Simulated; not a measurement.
**HfH₂ (singlet): one geometry, many settings at scale of all distances = 2.411**

What do other methods and options give for HfH₂ (singlet) at this geometry, and how long do they take?

Program: an electronic-structure code, Gaussian basis. Level of theory: the settings change from run to run. These are calculated values, not measurements.

16 further runs of the same task are left out: 8 for a known fault of the program, 6 that didn't finish, 2 set aside as unsound or not needed.

## Step 1: The geometry

The geometry derives from a PBE0/def2-TZVP stationary point (not a proven minimum). All distances are scaled together. No spin-orbit coupling is included. Elements past krypton take def2 core potentials.

3 atoms, charge 0, spin multiplicity 1.

Atoms are counted from 1 here; the program's logs count them from 0.

No contacts short enough for the rule that draws bonds.

## Step 2: BCCD on UHF/def2-SVP

The input, in.yaml:

```yaml
crystal:
  periodic: [false, false, false]
  atoms:
    - {symbol: Hf, position_ang: [0.000000, 0.000000, 0.000000]}
    - {symbol: H, position_ang: [0.000000, 0.000000, -4.609350]}
    - {symbol: H, position_ang: [0.000000, 0.000000, 4.609350]}
basis:
  gaussian: {orbitals: def2-SVP, point_charges: [{charge: -1.00, position_ang: [4.742, -0.003, -0.895]}]}
magnetization: {spin_polarized: true, initial_magnetization: 0}
correlation: {method: bccd, electrons: valence}
```

Run with:

```console
dft run in.yaml --threads 1 --pin off --events-out ev --progress --plain --max-ram 2393MiB
```

Standard output, shortened:

```text
Functional definition: HF
  name "HF"
  cite "Fock, Z. Phys. 61, 126 (1930) doi:10.1007/BF01340294"
  parent pbe
[...]
426 factors; integrals over basis functions are off by at most 5.8e-4 eV
[...]
mean field -1316.19207264 eV, -48.3691665224 hartree, gradient 3.2e-10 eV, S^2 2.021445; 30 other end points of the search recorded, 0 dependent functions left out
determinant -1316.19207264 eV, -48.3691665224 hartree, with singles and doubles -1320.44798443 eV, -48.5255683960 hartree
determinant -1316.19039962 eV, -48.3691050403 hartree, with singles and doubles -1320.44426119 eV, -48.5254315693 hartree
determinant -1316.03226408 eV, -48.3632936662 hartree, with singles and doubles -1320.35555935 eV, -48.5221718371 hartree
determinant -1315.68188477 eV, -48.3504174642 hartree, with singles and doubles -1320.11895444 eV, -48.5134767669 hartree
determinant -1315.68098418 eV, -48.3503843681 hartree, with singles and doubles -1320.12557363 eV, -48.5137200178 hartree
determinant -1315.68088233 eV, -48.3503806251 hartree, with singles and doubles -1320.12457449 eV, -48.5136833000 hartree
determinant -1315.68037829 eV, -48.3503621020 hartree, with singles and doubles -1320.12727162 eV, -48.5137824177 hartree
determinant -1315.67904525 eV, -48.3503131137 hartree, with singles and doubles -1320.12641832 eV, -48.5137510596 hartree
[...]
determinant -1313.95299265 eV, -48.2868818507 hartree, with singles and doubles -1318.09257210 eV, -48.4390085894 hartree
determinant -1313.60624222 eV, -48.2741390074 hartree, with singles and doubles -1318.84828171 eV, -48.4667804055 hartree
determinant -1310.08456897 eV, -48.1447199025 hartree, with singles and doubles -1318.13406291 eV, -48.4405333485 hartree
determinant -1316.19207264 eV, -48.3691665224 hartree, with singles and doubles -1320.44912404 eV, -48.5256102758 hartree
determinant -1316.19039962 eV, -48.3691050403 hartree, with singles and doubles -1320.44506255 eV, -48.5254610188 hartree
determinant -1316.03226408 eV, -48.3632936662 hartree, with singles and doubles -1320.35746563 eV, -48.5222418916 hartree
determinant -1315.68188477 eV, -48.3504174642 hartree, with singles and doubles -1320.14216102 eV, -48.5143295931 hartree
determinant -1315.68098418 eV, -48.3503843681 hartree, with singles and doubles -1320.14074906 eV, -48.5142777042 hartree
determinant -1315.68088233 eV, -48.3503806251 hartree, with singles and doubles -1320.14064130 eV, -48.5142737443 hartree
determinant -1315.68037829 eV, -48.3503621020 hartree, with singles and doubles -1320.14162714 eV, -48.5143099732 hartree
determinant -1315.67904525 eV, -48.3503131137 hartree, with singles and doubles -1320.14211236 eV, -48.5143278048 hartree
reference -1316.19207264 eV, -48.3691665224 hartree; 7, 7 occupied and 35, 35 virtual orbitals, 426 factors
second order -3.95833964 eV of doubles, -0.00000000 eV of singles
cycle   1  -4.24885885 eV  change    8.2e-3 eV  update   6.1e-3
[...]
cycle  31  -4.24926026 eV  change    1.9e-6 eV  update   8.1e-6
Total energy: -1320.44133290 eV, -48.5253239568 hartree
```

Run time: 37 s. Hardware: 1 thread of Intel Xeon 6975P-C, shared host.

From the report: ⟨S²⟩ of the determinant 2.021 (pure singlet: 0.00); correlation -4.2493 eV; largest double amplitude 0.06. The determinant is far from a pure spin state, so its energy mixes those of several spin states (harmless only where they are near-degenerate, as at dissociation).

## Step 3: BCCD(T) on UHF/def2-SVP

The input, in.yaml:

```yaml
crystal:
  periodic: [false, false, false]
  atoms:
    - {symbol: Hf, position_ang: [0.000000, 0.000000, 0.000000]}
    - {symbol: H, position_ang: [0.000000, 0.000000, -4.609350]}
    - {symbol: H, position_ang: [0.000000, 0.000000, 4.609350]}
basis:
  gaussian: {orbitals: def2-SVP}
magnetization: {spin_polarized: true, initial_magnetization: 0}
hamiltonian: {pseudopotentials: {relativity: none}}
correlation: {method: bccd_t, electrons: all}
```

Same command.

Standard output, shortened:

```text
Functional definition: HF
  name "HF"
  cite "Fock, Z. Phys. 61, 126 (1930) doi:10.1007/BF01340294"
  parent pbe
[...]
426 factors; integrals over basis functions are off by at most 5.8e-4 eV
[...]
mean field -1315.96556754 eV, -48.3608426134 hartree, gradient 2.2e-10 eV, S^2 2.009570; 70 other end points of the search recorded, 0 dependent functions left out
determinant -1315.96556754 eV, -48.3608426134 hartree, with singles and doubles -1320.24304648 eV, -48.5180370652 hartree
determinant -1315.96368221 eV, -48.3607733290 hartree, with singles and doubles -1320.23946139 eV, -48.5179053157 hartree
determinant -1315.96309393 eV, -48.3607517102 hartree, with singles and doubles -1320.23834535 eV, -48.5178643018 hartree
determinant -1315.79762535 eV, -48.3546708518 hartree, with singles and doubles -1320.13949099 eV, -48.5142314711 hartree
[...]
determinant -1315.43892530 eV, -48.3414888683 hartree, with singles and doubles -1319.92859134 eV, -48.5064810521 hartree
determinant -1315.43870800 eV, -48.3414808827 hartree, with singles and doubles -1319.92868759 eV, -48.5064845893 hartree
determinant -1315.43869565 eV, -48.3414804288 hartree, with singles and doubles -1319.92868851 eV, -48.5064846229 hartree
determinant -1315.40276552 eV, -48.3401600209 hartree, with singles and doubles -1319.81575508 eV, -48.5023343961 hartree
determinant -1315.38127182 eV, -48.3393701421 hartree, with singles and doubles -1319.80014929 eV, -48.5017608937 hartree
reference -1315.96556754 eV, -48.3608426134 hartree; 7, 7 occupied and 35, 35 virtual orbitals, 426 factors
second order -4.00245002 eV of doubles, -0.00000000 eV of singles
cycle   1  -4.26977146 eV  change    8.5e-3 eV  update   3.5e-3
[...]
cycle   8  -4.27090084 eV  change   -1.5e-6 eV  update   1.3e-5
perturbative correction -0.13113164 eV, -0.0048189988 hartree
Total energy: -1320.36760002 eV, -48.5226143233 hartree
```

Wall time 35 s (1 thread of Intel Xeon 6975P-C, shared host).

From the report: ⟨S²⟩ of the determinant 2.010 (pure singlet: 0.00); correlation -4.4020 eV; largest double amplitude 0.06. The determinant is far from a pure spin state, so its energy mixes those of several spin states (harmless only where they are near-degenerate, as at dissociation).

## Step 4: BCCD(T)/def2-SVP

in.yaml: that of step 3 with these lines changed.

```diff
@@ -9,3 +9,3 @@
 magnetization: {spin_polarized: true, initial_magnetization: 0}
-hamiltonian: {pseudopotentials: {relativity: none}}
-correlation: {method: bccd_t, electrons: all}
+hamiltonian: {xc: {name: PBE0}}
+correlation: {method: bccd_t, electrons: outside_noble_gas}
```

Same command.

Standard output, shortened:

```text
Functional definition: PBE0
  name "PBE0"
  cite "Adamo & Barone, J. Chem. Phys. 110, 6158 (1999) doi:10.1063/1.478522"
  cite "Perdew, Burke & Ernzerhof, Phys. Rev. Lett. 77, 3865 (1996) doi:10.1103/PhysRevLett.77.3865"
  parent pbe
[...]
426 factors; integrals over basis functions are off by at most 5.8e-4 eV
[...]
mean field -1328.96734388 eV, -48.8386490813 hartree, gradient 1.2e-7 eV, S^2 1.995791; 19 other end points of the search recorded, 0 dependent functions left out
4 core orbitals not correlated: weight in the atoms' cores, before any rotation towards them, 1.000 or more for the frozen orbitals, at most 0.000 for the correlated occupied ones
reference -1315.82148048 eV, -48.3555475119 hartree; 3, 3 occupied and 35, 35 virtual orbitals, 426 factors
second order -0.99565192 eV of doubles, -0.05309887 eV of singles
cycle   1  -1.23752432 eV  change   -1.9e-1 eV  update   5.1e-2
[...]
cycle  23  -1.32726657 eV  change   -5.1e-7 eV  update   7.4e-6
perturbative correction -0.04320825 eV, -0.0015878737 hartree
Total energy: -1317.19195530 eV, -48.4059115325 hartree
```

Run time: 33 s. Hardware: 1 thread of Intel Xeon 6975P-C, shared host.

From the report: ⟨S²⟩ of the determinant 1.996 (pure singlet: 0.00); correlation -1.3705 eV; largest double amplitude 0.07. The determinant is far from a pure spin state, so its energy mixes those of several spin states (harmless only where they are near-degenerate, as at dissociation).

## Step 5: The runs in one table

Where basis and cores are those of an earlier FCI/def2-SVP run (-1317.1529 eV), and the state is the same kind, the miss against it is given.

```csv
level,correlated,functions,energy (eV),from FCI (meV),time
BCCD on UHF/def2-SVP (beside a point charge),valence,42,-1320.4413,,37 s
BCCD(T) on UHF/def2-SVP,all,42,-1320.3676,,35 s
BCCD(T)/def2-SVP (on PBE0 orbitals),outside noble gas,42,-1317.1920,-39.1,33 s
```

## Step 6: Summary of results

| quantity | value |
| --- | --- |
| runs | 3 |
| quickest | BCCD(T)/def2-SVP (on PBE0 orbitals), 33 s |
| slowest | BCCD on UHF/def2-SVP (beside a point charge), 37 s |

What this shows: Total energies in different bases, with other cores or another treatment of relativity can't be set against each other. The times lie within a factor of two. Cores frozen from Kohn-Sham orbitals shift the total energy.
